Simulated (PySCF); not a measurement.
**C₇H₄FN: geometry, NMR shifts, spin-spin couplings and electronic excitations**

Wanted: the NMR shifts, spin-spin couplings and electronic excitations of C₇H₄FN (`N#Cc1ccccc1F`), by calculation.

The runs use PySCF 2.14.0, with density-fitted response routines of our own; the level of theory stands in each step. All values are computed, except where a source is named. Atoms are numbered from 0 throughout.

**What was measured.**

From G. Saielli, R. Bini, A. Bagno, Computational 19F NMR. 2. Organic compounds, RSC Adv. 2014, ESI (exp. from Berger-Braun-Kalinowski 1994 and Everett 1995): ¹⁹F shift of F8 against CFCl3 (phase not stated) -107 ppm.

The runs below are set against these values where they give the same quantity.

## (1) The molecule as given

13 atoms, charge 0, multiplicity 1; geometry from: GFN2-xTB.

Bonds of the start (Å): N0–C1 1.15, C1–C2 1.41, C2–C3 1.40, C3–C4 1.38, C4–C5 1.39, C5–C6 1.38, C6–C7 1.38, C7–F8 1.34, C7–C2 1.40, C3–H9 1.08, C4–H10 1.08, C5–H11 1.08, C6–H12 1.08.

## (2) Optimising the geometry at PBE0-D3(BJ)/def2-SVP

The job: settings as JSON, then the geometry in Å.

```
{"job": {"xc": "PBE0", "basis": "def2-SVP", "d3": "d3bj", "grid": 1, "kind": "geom"}, "charge": 0, "multiplicity": 1}
N      3.577535     0.498995    -0.201778
C      2.446094     0.333210    -0.137181
C      1.045256     0.150085    -0.058309
C      0.193888     1.255633    -0.007158
C     -1.173512     1.076178     0.069586
C     -1.711895    -0.201936     0.095237
C     -0.884314    -1.310714     0.043189
C      0.483361    -1.127526    -0.032322
F      1.282815    -2.205117    -0.083117
H      0.621760     2.246694    -0.028750
H     -1.824131     1.935952     0.108333
H     -2.780883    -0.337278     0.154737
H     -1.280361    -2.313689     0.059805
```

The program printed:

```text
step   0  E = -422.94869057  max force = 0.034441
step   1  E = -422.95038046  max force = 0.003648
step   2  E = -422.95040140  max force = 0.001063
step   3  E = -422.95039304  max force = 0.001478
step   4  E = -422.95040492  max force = 0.000314
optimisation converged
```

Run time: 44 s. Hardware: 1 thread, shared host.

The steps of the relaxation:

| step | energy from step 0 (eV) | largest force component (eV/Å) |
| --- | --- | --- |
| 0 | 0.0000 | 1.7710 |
| 1 | -0.0460 | 0.1876 |
| 2 | -0.0466 | 0.0547 |
| 3 | -0.0463 | 0.0760 |
| 4 | -0.0466 | 0.0161 |

Distances of close pairs at the start and the end, largest changes first:

| bond | before (Å) | after (Å) | change (Å) |
| --- | --- | --- | --- |
| C7–F8 | 1.343 | 1.324 | -0.019 |
| C1–C2 | 1.415 | 1.429 | +0.014 |
| N0–C1 | 1.145 | 1.159 | +0.014 |
| C5–H11 | 1.079 | 1.092 | +0.013 |
| C6–H12 | 1.078 | 1.091 | +0.013 |
| C4–H10 | 1.079 | 1.091 | +0.012 |
| C3–H9 | 1.080 | 1.091 | +0.011 |
| C4–C5 | 1.387 | 1.396 | +0.009 |

The final coordinates are the input of the step that follows.

| at the end point | value |
| --- | --- |
| point group (found at 0.08 Å tolerance) | Cs |
| rotational constants (GHz, main isotopes) | 2.946, 1.513, 1.000 |
| dipole moment (D) | 5.11 |

## (3) Shielding tensors: PBE0/pcSseg-1

The job: settings as JSON, then the geometry in Å.

```
{"job": {"kind": "nmr", "xc": "PBE0", "basis": "pcSseg-1"}, "charge": 0, "multiplicity": 1}
N      3.541442     0.659706    -0.084148
C      2.395652     0.500955    -0.012178
C      0.980043     0.329968     0.076417
C      0.116416     1.434988     0.142446
C     -1.257797     1.248329     0.227083
C     -1.783983    -0.044571     0.245981
C     -0.943561    -1.153344     0.181600
C      0.427499    -0.957779     0.097711
F      1.234973    -2.004907     0.037437
H      0.545310     2.438130     0.126141
H     -1.921648     2.112986     0.278036
H     -2.863705    -0.194420     0.312078
H     -1.330635    -2.173306     0.195326
```

Level: GIAO PBE0/pcSseg-1 NMR shielding, non-relativistic, gas phase.

The program printed:

```text
coarse grid: 12232 points
cycle   1  E = -423.0657575850  dE =  1.612e+00  |g| = 5.961e-01  |ddm| = 3.791e+00
cycle   2  E = -422.8473640662  dE =  2.184e-01  |g| = 1.177e+00  |ddm| = 1.585e+00
cycle   3  E = -423.1351943655  dE = -2.878e-01  |g| = 1.924e-01  |ddm| = 1.135e+00
cycle   4  E = -423.1423266253  dE = -7.132e-03  |g| = 6.456e-02  |ddm| = 1.875e-01
cycle   5  E = -423.1430592862  dE = -7.327e-04  |g| = 2.173e-02  |ddm| = 6.712e-02
cycle   6  E = -423.1431789063  dE = -1.196e-04  |g| = 5.344e-03  |ddm| = 2.630e-02
cycle   7  E = -423.1431851614  dE = -6.255e-06  |g| = 1.758e-03  |ddm| = 6.202e-03
final grid: 122544 points
cycle   8  E = -423.2015944717  dE = -3.195e-05  |g| = 5.407e-03  |ddm| = 4.369e-02
cycle   9  E = -423.2015913649  dE =  3.107e-06  |g| = 6.791e-03  |ddm| = 1.275e-02
cycle  10  E = -423.2016017060  dE = -1.034e-05  |g| = 1.287e-03  |ddm| = 7.127e-03
cycle  11  E = -423.2016020515  dE = -3.455e-07  |g| = 3.152e-04  |ddm| = 1.327e-03
cycle  12  E = -423.2016020700  dE = -1.851e-08  |g| = 1.810e-04  |ddm| = 4.311e-04
cycle  13  E = -423.2016020761  dE = -6.096e-09  |g| = 5.501e-05  |ddm| = 1.636e-04
cycle  14  E = -423.2016020767  dE = -6.027e-10  |g| = 1.928e-05  |ddm| = 5.638e-05
converged SCF energy = -423.2016020767

GIAO shielding tensors (ppm)
atom      isotropic    diamagn.    paramagn.     s11        s22        s33       span
  0 N      -66.891     339.665    -406.555   -232.615   -195.236    227.179    459.794
  1 C       65.036     256.306    -191.270    -53.547    -45.144    293.799    347.347
  2 C       77.823     262.141    -184.318     -1.779     75.248    160.000    161.778
  3 C       43.218     248.261    -205.043    -61.683     23.645    167.690    229.373
  4 C       55.539     253.472    -197.933    -51.440     39.259    178.798    230.238
  5 C       44.812     253.729    -208.917    -63.189     24.155    173.471    236.660
  6 C       63.002     256.963    -193.961    -23.767     45.491    167.281    191.048
  7 C       12.088     244.822    -232.735    -77.258     21.057     92.464    169.722
  8 F      278.139     473.030    -194.891    193.997    260.526    379.895    185.897
  9 H       23.569      29.524      -5.955     20.132     23.168     27.406      7.274
 10 H       23.955      29.195      -5.240     20.675     24.752     26.439      5.764
 11 H       23.646      29.228      -5.582     20.435     24.225     26.278      5.843
 12 H       23.997      29.586      -5.589     20.472     24.396     27.124      6.652
```

It took 20 s on 1 thread, shared host.

Shifts follow as δ = σ(reference) − σ, with reference shieldings (ppm) from runs at the same level and on the same kind of geometry: ¹H TMS 31.27, ¹³C TMS 184.4, ¹⁹F CFCl3 177.2, ¹⁵N NH3 265.7. The references are single molecules in the gas phase, so shifts against H2O, NH3, PH3, H3PO4 or CFCl3 are not on the usual liquid scales and can be off by tens of ppm.

| atoms | environment | σ (ppm) | δ (ppm) | δ scaled to CDCl3 | measured |
| --- | --- | --- | --- | --- | --- |
| C7 | aromatic carbon bearing fluorine | 12.1 | 172.3 | 166.8 | – |
| C3 | aromatic CH | 43.2 | 141.2 | 136.6 | – |
| C5 | aromatic CH | 44.8 | 139.6 | 135.0 | – |
| C4 | aromatic CH | 55.5 | 128.9 | 124.6 | – |
| C6 | aromatic CH | 63.0 | 121.4 | 117.4 | – |
| C1 | nitrile carbon | 65.0 | 119.4 | 115.4 | – |
| C2 | substituted aromatic carbon | 77.8 | 106.6 | 103.0 | – |
| H9 | hydrogen on an aromatic CH | 23.57 | 7.70 | 7.51 | – |
| H11 | hydrogen on an aromatic CH | 23.65 | 7.62 | 7.44 | – |
| H10 | hydrogen on an aromatic CH | 23.96 | 7.31 | 7.15 | – |
| H12 | hydrogen on an aromatic CH | 24.00 | 7.27 | 7.11 | – |
| N0 | nitrile nitrogen | -66.9 | 332.6 | – | – |
| F8 | aryl fluorine | 278.1 | -100.9 | – | -107.0 |

The scaled column applies a straight-line fit of computed shieldings to shifts measured in CDCl3, and one for carbons that bear F (root-mean-square error 0.21 ppm for H, 2.0 ppm for C).

Measured data from: G. Saielli, R. Bini, A. Bagno, Computational 19F NMR. 2. Organic compounds, RSC Adv. 2014, ESI (exp. from Berger-Braun-Kalinowski 1994 and Everett 1995), against CFCl3.

Charges from the same density, by scheme (e):

| atoms | Mulliken | IAO | Hirshfeld | ESP fit |
| --- | --- | --- | --- | --- |
| N0 | -0.23 | -0.22 | -0.21 | -0.44 |
| C1 | 0.18 | 0.14 | 0.07 | 0.39 |
| C2 | -0.38 | -0.09 | -0.01 | -0.20 |
| C3 | 0.04 | -0.12 | -0.02 | -0.09 |
| C4 | -0.08 | -0.16 | -0.04 | -0.23 |
| C5 | -0.05 | -0.12 | -0.03 | -0.03 |
| C6 | -0.15 | -0.19 | -0.06 | -0.34 |
| C7 | 0.46 | 0.32 | 0.11 | 0.41 |
| F8 | -0.24 | -0.24 | -0.06 | -0.17 |

Mayer bond orders: N0–C1 3.02, C1–C2 1.05, C2–C3 1.36, C3–C4 1.46, C4–C5 1.42, C5–C6 1.41, C6–C7 1.45, C7–F8 0.97, C7–C2 1.28.

## (4) Spin-spin couplings: B3LYP/pcJ-1

Settings changed since step 3:

```diff
@@ -1,2 +1,2 @@
-{"job": {"kind": "nmr", "xc": "PBE0", "basis": "pcSseg-1"}, "charge": 0, "multiplicity": 1}
+{"job": {"kind": "j", "xc": "B3LYP", "basis": "pcJ-1"}, "charge": 0, "multiplicity": 1}
 N      3.541442     0.659706    -0.084148
```

Level: B3LYP/pcJ-1 indirect spin-spin coupling, non-relativistic, gas phase.

The program printed:

```text
coarse grid: 12232 points
cycle   1  E = -423.5744336471  dE =  1.499e+00  |g| = 6.519e-01  |ddm| = 3.795e+00
cycle   2  E = -423.2957229610  dE =  2.787e-01  |g| = 1.318e+00  |ddm| = 1.626e+00
cycle   3  E = -423.6486050421  dE = -3.529e-01  |g| = 2.466e-01  |ddm| = 1.162e+00
cycle   4  E = -423.6602859228  dE = -1.168e-02  |g| = 8.572e-02  |ddm| = 2.211e-01
cycle   5  E = -423.6615131737  dE = -1.227e-03  |g| = 3.104e-02  |ddm| = 8.045e-02
cycle   6  E = -423.6617513333  dE = -2.382e-04  |g| = 6.939e-03  |ddm| = 3.113e-02
cycle   7  E = -423.6617614656  dE = -1.013e-05  |g| = 2.479e-03  |ddm| = 7.328e-03
cycle   8  E = -423.6617629515  dE = -1.486e-06  |g| = 5.699e-04  |ddm| = 2.598e-03
final grid: 122544 points
cycle   9  E = -423.7364952905  dE = -1.508e-04  |g| = 6.587e-03  |ddm| = 2.413e-02
cycle  10  E = -423.7364865340  dE =  8.757e-06  |g| = 9.453e-03  |ddm| = 1.261e-02
cycle  11  E = -423.7365033784  dE = -1.684e-05  |g| = 1.256e-03  |ddm| = 8.613e-03
cycle  12  E = -423.7365035290  dE = -1.506e-07  |g| = 8.600e-04  |ddm| = 1.770e-03
cycle  13  E = -423.7365036493  dE = -1.203e-07  |g| = 4.026e-04  |ddm| = 7.725e-04
cycle  14  E = -423.7365036833  dE = -3.401e-08  |g| = 6.789e-05  |ddm| = 3.112e-04
cycle  15  E = -423.7365036843  dE = -1.011e-09  |g| = 2.087e-05  |ddm| = 6.684e-05
cycle  16  E = -423.7365036844  dE = -1.087e-10  |g| = 5.562e-06  |ddm| = 2.180e-05
converged SCF energy = -423.7365036844

Indirect spin-spin couplings (Hz)
  i      j    bonds     total        FC       PSO       DSO        SD
  0 N    8 F    4     -3.275    -0.448    -1.250     0.049    -1.626
  0 N    9 H    4      0.255     0.148     0.055     0.052         -
  1 C    8 F    3      0.092     1.944    -1.313     0.194    -0.733
  1 C    9 H    3      6.416     6.321    -0.111     0.207         -
  1 C   10 H    4      0.499     0.469     0.276    -0.246         -
  1 C   11 H    5      0.670     0.661     0.290    -0.281         -
  1 C   12 H    4      1.706     1.686     0.311    -0.291         -
  2 C    8 F    2     11.989    25.582   -18.284    -0.039     4.730
  2 C    9 H    2      0.620     1.684    -0.908    -0.156         -
  2 C   10 H    3      9.823     9.949     0.289    -0.415         -
  2 C   11 H    4     -1.775    -1.713     0.305    -0.367         -
  2 C   12 H    3      5.468     5.500     0.404    -0.436         -
  3 C    8 F    3     -2.184     0.691    -0.164    -0.339    -2.372
  3 C    9 H    1    174.545   173.661    -0.010     0.893         -
  3 C   10 H    2      2.839     4.103    -0.950    -0.314         -
  3 C   11 H    3      9.384     9.492     0.375    -0.483         -
  3 C   12 H    4     -1.048    -1.028     0.396    -0.417         -
  4 C    8 F    4      6.821     0.781     0.107    -0.307     6.240
  4 C    9 H    2      0.852     2.057    -0.881    -0.324         -
  4 C   10 H    1    173.292   172.188     0.263     0.840         -
  4 C   11 H    2      1.186     2.374    -0.860    -0.329         -
  4 C   12 H    3      8.364     8.505     0.340    -0.482         -
  5 C    8 F    3      5.634     5.705     2.243    -0.341    -1.972
  5 C    9 H    3      9.700     9.813     0.370    -0.483         -
  5 C   10 H    2      2.058     3.272    -0.880    -0.333         -
  5 C   11 H    1    170.907   169.985     0.096     0.826         -
  5 C   12 H    2      0.029     1.234    -0.874    -0.331         -
  6 C    8 F    2     17.603    29.891   -16.870    -0.124     4.706
  6 C    9 H    4     -1.530    -1.460     0.343    -0.413         -
  6 C   10 H    3      8.590     8.723     0.343    -0.476         -
  6 C   11 H    2      1.588     2.781    -0.905    -0.288         -
  6 C   12 H    1    173.359   172.180     0.227     0.951         -
  7 C    8 F    1   -329.693  -312.515   -19.627     0.948     1.501
  7 C    9 H    3      9.803     9.889     0.289    -0.375         -
  7 C   10 H    4     -1.942    -1.941     0.330    -0.331         -
  7 C   11 H    3     11.416    11.492     0.308    -0.384         -
  7 C   12 H    2     -4.417    -3.277    -1.013    -0.126         -
  8 F    9 H    4      5.981     6.356     1.219    -1.446    -0.149
  8 F   10 H    5     -0.553     0.242     0.801    -1.408    -0.188
  8 F   11 H    4      4.699     4.619     1.574    -1.366    -0.127
  8 F   12 H    3      9.140    12.855    -2.881    -0.024    -0.811
  9 H   10 H    3      8.677     8.903     0.143    -0.369         -
  9 H   11 H    4      1.412     1.523     1.685    -1.795         -
  9 H   12 H    5      0.400     0.520     1.685    -1.805         -
 10 H   11 H    3      8.362     8.593     0.193    -0.424         -
 10 H   12 H    4      0.699     0.815     1.675    -1.790         -
 11 H   12 H    3      9.466     9.685     0.160    -0.379         -
```

Wall time 51 s (1 thread, shared host).

Couplings of 1 Hz or more, nine at most for each number of bonds (isotopes 13C, 19F, 1H, 15N):

| pair | bonds | J (Hz) | Fermi contact (Hz) | dihedral (°) |
| --- | --- | --- | --- | --- |
| C7–F8 | 1 | -329.7 | -312.5 | – |
| C3–H9 | 1 | 174.5 | 173.7 | – |
| C6–H12 | 1 | 173.4 | 172.2 | – |
| C4–H10 | 1 | 173.3 | 172.2 | – |
| C5–H11 | 1 | 170.9 | 170.0 | – |
| C6–F8 | 2 | 17.6 | 29.9 | – |
| C2–F8 | 2 | 12.0 | 25.6 | – |
| C7–H12 | 2 | -4.4 | -3.3 | – |
| C3–H10 | 2 | 2.8 | 4.1 | – |
| C5–H10 | 2 | 2.1 | 3.3 | – |
| C6–H11 | 2 | 1.6 | 2.8 | – |
| C4–H11 | 2 | 1.2 | 2.4 | – |
| C7–H11 | 3 | 11.4 | 11.5 | 180 |
| C2–H10 | 3 | 9.8 | 9.9 | 180 |
| C7–H9 | 3 | 9.8 | 9.9 | 180 |
| C5–H9 | 3 | 9.7 | 9.8 | 180 |
| H11–H12 | 3 | 9.5 | 9.7 | 0 |
| C3–H11 | 3 | 9.4 | 9.5 | -180 |
| F8–H12 | 3 | 9.1 | 12.9 | 0 |
| H9–H10 | 3 | 8.7 | 8.9 | 0 |
| C6–H10 | 3 | 8.6 | 8.7 | -180 |
| C4–F8 | 4 | 6.8 | 0.8 | – |
| F8–H9 | 4 | 6.0 | 6.4 | – |
| F8–H11 | 4 | 4.7 | 4.6 | – |
| N0–F8 | 4 | -3.3 | -0.4 | – |
| C7–H10 | 4 | -1.9 | -1.9 | – |
| C2–H11 | 4 | -1.8 | -1.7 | – |
| C1–H12 | 4 | 1.7 | 1.7 | – |
| C6–H9 | 4 | -1.5 | -1.5 | – |
| H9–H11 | 4 | 1.4 | 1.5 | – |

The spin-dipole term was solved for some atoms only; pairs without it lack that part.

The response was solved for the nuclei of F, H alone, so couplings that need other nuclei can be missing.

Quadrupole couplings from the field gradients of the same density:

| atom | isotope | eQq/h (MHz) | η |
| --- | --- | --- | --- |
| N0 | 14N | -4.572 | 0.12 |

Shifts (PBE0/pcSseg-1, scaled to CDCl3) and these couplings together give the proton spectrum at 500 MHz below. H–H couplings in it are scaled by factors fitted to measured ones, so they differ from the table.

¹H NMR δ 7.51 (ddd, J = 7.9, 6.0, 1.4 Hz, 1H), 7.44 (m, 1H), 7.15 (t, J = 7.8 Hz, 1H), 7.11 (dd, J = 9.1, 8.7 Hz, 1H).

[end of part 1 of 2]
